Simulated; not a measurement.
MgCdS2, 4 atoms in the cell. Symmetry: P4/mmm, No. 123, tetragonal system. The conventional cell has a = 3.808 Å, b = 3.808 Å, c = 5.386 Å, α = 90.00°, β = 90.00°, γ = 90.00°. Cd (site symmetry 4/mmm) has 6 S at 2.69 Å as nearest neighbours. S (site symmetry 4/mmm) is surrounded by 4 Cd at 2.69 Å and 2 Mg at 2.69 Å. S (site symmetry 4/mmm) has 4 Mg at 2.69 Å and 2 Cd at 2.69 Å as nearest neighbours. Mg (site symmetry 4/mmm) is surrounded by 6 S at 2.69 Å. The cell comes from a database or a generator and needn't be the stable form of this composition.

| Property | Result |
| --- | --- |
| Program | unnamed code |
| Task | relaxation of cell and atoms |
| Functional | HSE06 |
| Potentials or basis | built-in PAW |
| Cutoff | 420 eV (not typed: the program's choice for these potentials) |
| k mesh | 4 × 4 × 4 |
| Occupations | fermi-dirac, width 0.05 eV |
| Spin | no spin polarisation |

Hardware: 1 × NVIDIA H100 80GB HBM3 with 2 threads of AMD EPYC 7R13 Processor (Zen 3), with other jobs on the host.

**Question.** Estimate the wall time of this run.

**Answer.** Run time: 60 s on 1 × NVIDIA H100 80GB HBM3 with 2 threads of AMD EPYC 7R13 Processor (Zen 3), on a shared host, peak memory 2.2 GiB. Counts: scf iterations 81, plane waves 1473, k points 18, bands 26, ion steps 6.
